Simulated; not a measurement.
# C₂H₉AlSSi: single points with varied inputs, part 2 of 2

Gaussian basis; the settings change from run to run. The steps go on from the part before.

## (9) wB97X-V/def2-TZVPD

Set apart from the defaults: relativity set to none.

Contents of in.yaml:

```yaml
crystal:
  periodic: [false, false, false]
  atoms:
    - {symbol: C, position_ang: [-1.734271, 0.823686, 0.288939]}
    - {symbol: Si, position_ang: [-0.202530, -0.183396, -0.012490]}
    - {symbol: C, position_ang: [0.197550, -1.362866, 1.365966]}
    - {symbol: S, position_ang: [-0.006185, -0.963460, -1.949723]}
    - {symbol: Al, position_ang: [1.642692, 0.554898, -1.795173]}
    - {symbol: H, position_ang: [-1.848554, 1.586578, -0.482781]}
    - {symbol: H, position_ang: [-1.704699, 1.307978, 1.268006]}
    - {symbol: H, position_ang: [-2.611768, 0.172299, 0.253435]}
    - {symbol: H, position_ang: [0.971206, 0.855384, -0.006874]}
    - {symbol: H, position_ang: [-0.554183, -2.156226, 1.397459]}
    - {symbol: H, position_ang: [1.171448, -1.826744, 1.201635]}
    - {symbol: H, position_ang: [0.202902, -0.855250, 2.333610]}
    - {symbol: H, position_ang: [1.374026, 1.990771, -2.404968]}
    - {symbol: H, position_ang: [3.089367, 0.027146, -1.428243]}
basis:
  gaussian: {orbitals: def2-TZVPD}
hamiltonian: {xc: {name: wB97X-V}, pseudopotentials: {relativity: none}}
output: {forces: true}
```

The run is started by

```sh
> dft run in.yaml --threads 4 --pin off --events-out ev --progress --plain --max-ram 10444MiB
```

The log of the run (excerpt; [...] marks lines left out):

```text
Functional definition: wB97X-V
  name "wB97X-V"
  cite "Mardirossian & Head-Gordon, Phys. Chem. Chem. Phys. 16, 9904 (2014) doi:10.1039/C3CP54374A"
  cite "Becke, J. Chem. Phys. 107, 8554 (1997) doi:10.1063/1.475007"
  cite "Vydrov & Van Voorhis, J. Chem. Phys. 133, 244103 (2010) doi:10.1063/1.3521275"
[...]
      + integral(e_c_pw_opposite_spin*poly(b97_u_opposite, cos0, cos1)) + vv10(b, c)
1660 factors; their error is unknown
621 factors; integrals over basis functions are off by at most 2.3e-5 eV
[...]
mean field -27530.34386042 eV, -1011.7214761331 hartree, gradient 2.4e-5 eV, S^2 0.000000; 0 other end points of the search recorded, 0 dependent functions left out
[...]
reference -27530.34385718 eV, -1011.7214760140 hartree; 32, 32 occupied and 255, 255 virtual orbitals, 1660 factors
Total energy: -27530.34385718 eV, -1011.7214760140 hartree
[...]
Atom 4 at     1.642692     0.554898    -1.795173 Å, force     0.062788     0.021168    -0.069785 eV/Å
Atom 5 at    -1.848554     1.586578    -0.482781 Å, force    -0.013330     0.043904    -0.035570 eV/Å
Atom 6 at    -1.704699     1.307978     1.268006 Å, force    -0.006187     0.026712     0.044449 eV/Å
Atom 7 at    -2.611768     0.172299     0.253435 Å, force    -0.049500    -0.022783     0.000368 eV/Å
Atom 8 at     0.971206     0.855384    -0.006874 Å, force    -0.039734    -0.032991     0.004830 eV/Å
Atom 9 at    -0.554183    -2.156226     1.397459 Å, force    -0.031750    -0.043319     0.010252 eV/Å
Atom 10 at     1.171448    -1.826744     1.201635 Å, force     0.050445    -0.028781    -0.000236 eV/Å
Atom 11 at     0.202902    -0.855250     2.333610 Å, force     0.002768     0.016265     0.049232 eV/Å
Atom 12 at     1.374026     1.990771    -2.404968 Å, force     0.008505    -0.037419     0.011485 eV/Å
Atom 13 at     3.089367     0.027146    -1.428243 Å, force    -0.034912     0.013401    -0.014365 eV/Å
Dipole moment:    -0.268619     0.039454     0.557953 e Å
```

It took 20 s on 4 threads of Arm Neoverse V1, shared host; peak memory 1.5 GiB.

Largest force 0.096 eV/Å, dipole 2.98 D.

## (10) BLYP/cc-pVTZ

Options: charge -1, multiplicity 2, restricted open-shell orbitals, atoms shaken by 0.08 Å, D3(BJ) dispersion.

Contents of in.yaml:

```yaml
crystal:
  periodic: [false, false, false]
  atoms:
    - {symbol: C, position_ang: [-1.770252, 0.852559, 0.231690]}
    - {symbol: Si, position_ang: [-0.226422, -0.190612, 0.054545]}
    - {symbol: C, position_ang: [0.202586, -1.393373, 1.322779]}
    - {symbol: S, position_ang: [-0.066312, -0.965067, -1.899079]}
    - {symbol: Al, position_ang: [1.792763, 0.500417, -1.779768]}
    - {symbol: H, position_ang: [-1.878611, 1.673048, -0.440470]}
    - {symbol: H, position_ang: [-1.682327, 1.357265, 1.296452]}
    - {symbol: H, position_ang: [-2.690974, 0.153802, 0.330682]}
    - {symbol: H, position_ang: [1.027378, 0.843808, 0.006208]}
    - {symbol: H, position_ang: [-0.497881, -2.018886, 1.299145]}
    - {symbol: H, position_ang: [1.117777, -1.884979, 1.349787]}
    - {symbol: H, position_ang: [0.167234, -0.747342, 2.375876]}
    - {symbol: H, position_ang: [1.372368, 1.995050, -2.309750]}
    - {symbol: H, position_ang: [3.107852, -0.062611, -1.404657]}
basis:
  gaussian: {orbitals: cc-pVTZ}
total_charge: -1
magnetization: {spin_polarized: false, initial_magnetization: 1}
hamiltonian: {xc: {name: BLYP}, dispersion: d3bj}
output: {forces: true}
```

Launched as before.

The log of the run (excerpt; [...] marks lines left out):

```text
Functional definition: BLYP
  name "BLYP"
  cite "Becke, Phys. Rev. A 38, 3098 (1988) doi:10.1103/PhysRevA.38.3098"
  cite "Lee, Yang & Parr, Phys. Rev. B 37, 785 (1988) doi:10.1103/PhysRevB.37.785"
[...]
1684 factors; their error is unknown
[...]
mean field -27530.74010486 eV, -1011.7360378478 hartree, gradient 1.2e-5 eV, S^2 0.750000; 8 other end points of the search recorded, 0 dependent functions left out
[...]
reference -27530.74054250 eV, -1011.7360539306 hartree; 33, 32 occupied and 255, 256 virtual orbitals, 1684 factors
Total energy: -27531.56353209 eV, -1011.7662982404 hartree
Atom 0 at    -1.770252     0.852559     0.231690 Å, force    -1.036619    -0.738480     3.757498 eV/Å
Atom 1 at    -0.226422    -0.190612     0.054545 Å, force     1.369881     1.932482    -2.040959 eV/Å
Atom 2 at     0.202586    -1.393373     1.322779 Å, force     3.681364     6.465539     3.953905 eV/Å
[...]
Atom 4 at     1.792763     0.500417    -1.779768 Å, force    -1.537855     0.787854    -1.854890 eV/Å
Atom 5 at    -1.878611     1.673048    -0.440470 Å, force    -0.191344     0.315286    -0.946879 eV/Å
Atom 6 at    -1.682327     1.357265     1.296452 Å, force    -0.251358    -0.700774    -1.435717 eV/Å
Atom 7 at    -2.690974     0.153802     0.330682 Å, force     0.866967     1.055167    -0.486654 eV/Å
Atom 8 at     1.027378     0.843808     0.006208 Å, force    -0.749593    -0.346272     0.379024 eV/Å
Atom 9 at    -0.497881    -2.018886     1.299145 Å, force    -5.953112    -5.510091     0.372278 eV/Å
Atom 10 at     1.117777    -1.884979     1.349787 Å, force     1.884778    -0.679481    -0.489741 eV/Å
Atom 11 at     0.167234    -0.747342     2.375876 Å, force    -0.147776    -1.558461    -1.946719 eV/Å
Atom 12 at     1.372368     1.995050    -2.309750 Å, force     0.266048    -0.257758     0.331775 eV/Å
Atom 13 at     3.107852    -0.062611    -1.404657 Å, force     1.589380    -0.567850     0.676427 eV/Å
Dipole moment:    -0.895154    -0.342237     1.194649 e Å
```

It took 17 s on 4 threads of Arm Neoverse V1, shared host; peak memory 0.7 GiB.

Largest force 8.425 eV/Å.

## (11) The runs in one table

```
                 level  charge  multiplicity  geometry  functions  energy (eV)   time
CAM-B3LYP/x2c-TZVPPall       0             1    shaken        314   -27592.733   49 s
    PBE0-DH/cc-pVTZ-DK       0             1   relaxed        288   -27579.370  4.9 s
        SPW92/def2-SVP       0             1    scaled        127   -27401.015  1.1 s
B2GP-PLYP/x2c-TZVPPall       0             1    scaled        314   -27565.734   10 s
        wB97/6-31++G**       0             1   relaxed        161   -27530.951    7 s
       RPA/aug-pcseg-2       0             1    shaken        449   -27493.177  8.5 s
          wB97/cc-pVDZ       0             1   relaxed        127   -27531.743  5.5 s
    wB97X-V/def2-TZVPD       0             1   relaxed        287   -27530.344   20 s
          BLYP/cc-pVTZ      -1             2    shaken        288   -27531.564   17 s
```

## (12) Outcome

This closing draws on all 2 parts.

```
                                         quantity                         value
                                             runs                             9
                                         quickest         SPW92/def2-SVP, 1.1 s
                                          slowest  CAM-B3LYP/x2c-TZVPPall, 49 s
spread of total energies, same state and geometry                       49.0 eV
                  dipole, same state and geometry                2.98 to 3.16 D
```

In words: CAM-B3LYP/x2c-TZVPPall took 44 times as long as SPW92/def2-SVP. The jobs differ in tasks and options as well as level. Total energies at one charge and spin differ by 49 eV between levels, so only differences within one level mean anything. Some of these runs are scalar-relativistic and others not, which shifts the totals of all-electron atoms past neon by several eV an atom and more; core potentials, where a basis has them, take the core out of the total altogether. At the PBE0-D4/def2-TZVP geometry and in the same state, the sound runs without point charges leave forces up to 0.35 eV/Å (wB97/cc-pVDZ), against 6.1 eV/Å where the atoms were moved. At that geometry and state the dipole changes by 6 % between the lowest and highest value.
